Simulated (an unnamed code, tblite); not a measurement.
# The cluster Zn5H18O5: spin states and exact exchange

Aim: set other spin states of the cluster Zn5H18O5 against its singlet, on many levels of theory.

Computed with the unnamed code, Gaussian basis. Level: as each input shows.

Plan: triplet, at the geometry of the singlet (GFN1-xTB, GFN2-xTB, PBE0-D4/def2-TZVP, PBE-D4/def2-TZVP); the singlet's energies come from earlier runs.

2 further runs of the same task are left out: 2 set aside as unsound or not needed.

### 1 The relaxed structure

The singlet was relaxed beforehand with PBE-D4/def2-SVP.

28 atoms, charge 0, spin multiplicity 1.

Bond lengths: Zn1–O6 2.057 Å, Zn1–O8 2.095 Å, Zn1–H11 1.561 Å, Zn1–H12 1.818 Å, Zn2–O7 2.116 Å, Zn2–H13 1.557 Å, Zn2–H14 1.606 Å, Zn3–O6 2.012 Å, Zn3–O9 2.178 Å, Zn3–H15 1.584 Å, Zn3–H16 1.732 Å, Zn4–O10 2.079 Å, Zn4–H17 1.605 Å, Zn4–H18 1.558 Å, Zn5–O6 2.224 Å, Zn5–H12 1.654 Å, Zn5–H16 1.751 Å, Zn5–H19 1.619 Å and more. Angles: O6–Zn1–O8 90.7°, O6–Zn1–H11 130.2°, O6–Zn1–H12 92.0°, O8–Zn1–H11 111.8°, O8–Zn1–H12 103.6°, H11–Zn1–H12 122.1°, O7–Zn2–H13 110.2°, O7–Zn2–H14 94.8°, H13–Zn2–H14 154.9°, O6–Zn3–O9 93.4°, O6–Zn3–H15 125.8°, O6–Zn3–H16 93.6°, O9–Zn3–H15 110.1°, O9–Zn3–H16 96.6°, H15–Zn3–H16 128.9°, O10–Zn4–H17 102.5°, O10–Zn4–H18 107.3°, H17–Zn4–H18 150.2° and more.

### 2 Triplet at the fixed geometry, GFN1-xTB

Tight binding, by tblite at 300 K electronic temperature and without a spin-polarisation term:

```python
tblite.interface.Calculator('GFN1-xTB', numbers, positions, charge=0, uhf=2).singlepoint()
```

Energy -1006.3116 eV.

### 3 Triplet at the fixed geometry, GFN2-xTB

Tight binding, by tblite at 300 K electronic temperature and without a spin-polarisation term:

```python
tblite.interface.Calculator('GFN2-xTB', numbers, positions, charge=0, uhf=2).singlepoint()
```

Energy -873.4949 eV.

### 4 Triplet at the fixed geometry, PBE0-D4/def2-TZVP

File in.yaml:

```yaml
crystal:
  periodic: [false, false, false]
  atoms:
    - {symbol: Zn, position_ang: [-2.413794, 0.658339, 2.274067]}
    - {symbol: Zn, position_ang: [-2.163812, 2.557858, -2.304554]}
    - {symbol: Zn, position_ang: [0.459003, -1.259325, 1.006518]}
    - {symbol: Zn, position_ang: [3.888299, -2.794169, -1.491590]}
    - {symbol: Zn, position_ang: [0.136264, 1.226010, 1.784146]}
    - {symbol: O, position_ang: [-1.253120, -0.218662, 0.820290]}
    - {symbol: O, position_ang: [-0.617800, 1.442789, -1.387046]}
    - {symbol: O, position_ang: [-3.242235, 1.964310, 0.860777]}
    - {symbol: O, position_ang: [1.360952, -0.340625, -0.750008]}
    - {symbol: O, position_ang: [2.537234, -3.759731, -0.241348]}
    - {symbol: H, position_ang: [-3.506034, 0.038251, 3.201413]}
    - {symbol: H, position_ang: [-0.996311, 1.585536, 2.935276]}
    - {symbol: H, position_ang: [-2.341970, 2.113878, -3.785987]}
    - {symbol: H, position_ang: [-2.511309, 3.413510, -0.990921]}
    - {symbol: H, position_ang: [0.597906, -2.835242, 0.927916]}
    - {symbol: H, position_ang: [1.126834, -0.164782, 2.170542]}
    - {symbol: H, position_ang: [3.068552, -1.491865, -1.948089]}
    - {symbol: H, position_ang: [5.181942, -3.662207, -1.534786]}
    - {symbol: H, position_ang: [0.736891, 2.167094, 0.611943]}
    - {symbol: H, position_ang: [-1.416469, 0.151053, -0.075346]}
    - {symbol: H, position_ang: [0.016634, 0.739480, -1.668551]}
    - {symbol: H, position_ang: [-0.157711, 1.831924, -0.571743]}
    - {symbol: H, position_ang: [-4.160544, 2.255727, 1.003557]}
    - {symbol: H, position_ang: [-2.884517, 2.538606, 0.105887]}
    - {symbol: H, position_ang: [2.099336, -0.880978, -1.225670]}
    - {symbol: H, position_ang: [1.813374, 0.447646, -0.374318]}
    - {symbol: H, position_ang: [1.749159, -3.322915, 0.223582]}
    - {symbol: H, position_ang: [2.870644, -4.440110, 0.371743]}
basis:
  gaussian: {orbitals: def2-TZVP, fitting: {mean_field: def2-universal-jkfit}}
magnetization: {spin_polarized: true, initial_magnetization: 2}
hamiltonian: {xc: pbe0, dispersion: d4}
scf: {omitted_lower_state_checks: [starts]}
output: {orbitals: {seedname: orbitals}}
```

The run is started by

```console
$ dft run in.yaml --threads 2 --pin off --events-out ev --progress --plain --max-ram 32768MiB --backend cuda --devices 0, --max-vram 18GiB
```

Log:

```text
Functional definition: PBE0
  name "PBE0"
  cite "Adamo & Barone, J. Chem. Phys. 110, 6158 (1999) doi:10.1063/1.478522"
  cite "Perdew, Burke & Ernzerhof, Phys. Rev. Lett. 77, 3865 (1996) doi:10.1103/PhysRevLett.77.3865"
  parent pbe
  parameter a = 0.25
  parameter kappa = 0.804
  parameter beta = 0.06672455060314922
  exchange = (1 - a)*pbe_x(kappa = kappa, mu = beta*pi^2/3) + a*exact_x
  correlation = pbe_c(beta = beta)
these checks for a lower state are left out or cut short: starts
2029 factors; integrals over basis functions are off by at most 8.8e-1 eV
mean field evaluation 1: about -252558.1854 eV, gradient 9.4e1 eV
mean field evaluation 2: about -252470.4235 eV, gradient 1.9e2 eV
mean field evaluation 4: about -252579.7974 eV, gradient 2.6e1 eV
mean field evaluation 8: about -252582.4247 eV, gradient 5.7e-1 eV
mean field evaluation 16: about -252582.4346 eV, gradient 6.2e-2 eV
mean field evaluation 32: about -252582.4350 eV, gradient 1.5e-4 eV
mean field -252582.43500634 eV, -9282.2332799593 hartree, gradient 1.0e-5 eV, S^2 2.009068; 0 other end points of the search recorded, 0 dependent functions left out
reference -252582.43507910 eV, -9282.2332826332 hartree; 105, 103 occupied and 398, 400 virtual orbitals, 2029 factors
Total energy: -252583.14303982 eV, -9282.2592997099 hartree
Checks for a lower state left out: starts
```

Wall time 23 s (1 × H100 (card shared with other runs) with 2 threads of AMD EPYC 7R13, shared host); peak host memory 1.2 GiB.

HOMO -2.38 eV, LUMO -6.52 eV (over both spins; with the spin held, an empty level of the minority spin lies below the top filled one); ⟨S²⟩ 2.009 (pure: 2.00).

### 5 Triplet at the fixed geometry, PBE-D4/def2-TZVP

start.molden holds the orbitals of an earlier run on this state, given as this run's starting guess.

in.yaml, as its differences from that of step 4:

```diff
@@ -32,5 +32,5 @@
 basis:
-  gaussian: {orbitals: def2-TZVP, fitting: {mean_field: def2-universal-jkfit}}
+  gaussian: {orbitals: def2-TZVP, fitting: {mean_field: def2-universal-jkfit}, initial_orbitals: start.molden}
 magnetization: {spin_polarized: true, initial_magnetization: 2}
-hamiltonian: {xc: pbe0, dispersion: d4}
+hamiltonian: {xc: pbe, dispersion: d4}
 scf: {omitted_lower_state_checks: [starts]}
```

Same command.

Log:

```text
Functional definition: PBE
  name "PBE"
  cite "Perdew, Burke & Ernzerhof, Phys. Rev. Lett. 77, 3865 (1996) doi:10.1103/PhysRevLett.77.3865"
  parent pbe
  parameter kappa = 0.804
  parameter beta = 0.06672455060314922
  exchange = pbe_x(kappa = kappa, mu = beta*pi^2/3)
  correlation = pbe_c(beta = beta)
these checks for a lower state are left out or cut short: starts
2029 factors; integrals over basis functions are off by at most 8.8e-1 eV
mean field evaluation 1: about -252579.8402 eV, gradient 1.5e1 eV
mean field evaluation 2: about -252580.4410 eV, gradient 7.0e-1 eV
mean field evaluation 4: about -252580.4853 eV, gradient 2.5e-1 eV
mean field evaluation 8: about -252580.4844 eV, gradient 5.3e-3 eV
mean field evaluation 16: about -252580.4844 eV, gradient 7.5e-5 eV
mean field -252580.48444362 eV, -9282.1615981014 hartree, gradient 2.3e-6 eV, S^2 2.002849; 0 other end points of the search recorded, 0 dependent functions left out
reference -252580.48454026 eV, -9282.1616016532 hartree; 105, 103 occupied and 398, 400 virtual orbitals, 2029 factors
Total energy: -252581.29425532 eV, -9282.1913581327 hartree
Checks for a lower state left out: starts
```

Wall time 18 s (1 × H100 (card shared with other runs) with 2 threads of AMD EPYC 7R13, shared host); peak host memory 1.1 GiB.

From the report: HOMO -2.02 eV, LUMO -6.64 eV (over both spins; with the spin held, an empty level of the minority spin lies below the top filled one); ⟨S²⟩ 2.003 (pure: 2.00).

### 6 Triplet less singlet, vertical

The singlet's energies are those of its earlier runs, whose logs aren't repeated here.

```
            level  triplet less singlet, vertical (eV)     time
         GFN1-xTB                               +6.050        -
         GFN2-xTB                               +6.371        -
 PBE-D4/def2-TZVP                               +4.640     30 s
PBE0-D4/def2-TZVP                               +5.468     37 s
```

Times add the two runs. Tight binding without a spin term can't rank spin states.

### 7 Summary of results

| quantity | value |
| --- | --- |
| triplet less singlet, vertical, functionals in def2-TZVP | +4.640 (PBE-D4) to +5.468 eV (PBE0-D4) |

In words: All functionals put the triplet above the singlet, over a spread of 0.828 eV. The checks for a lower triplet were left out, so another state of that spin may lie lower. These are electronic energies, without zero-point motion, entropy or surroundings.
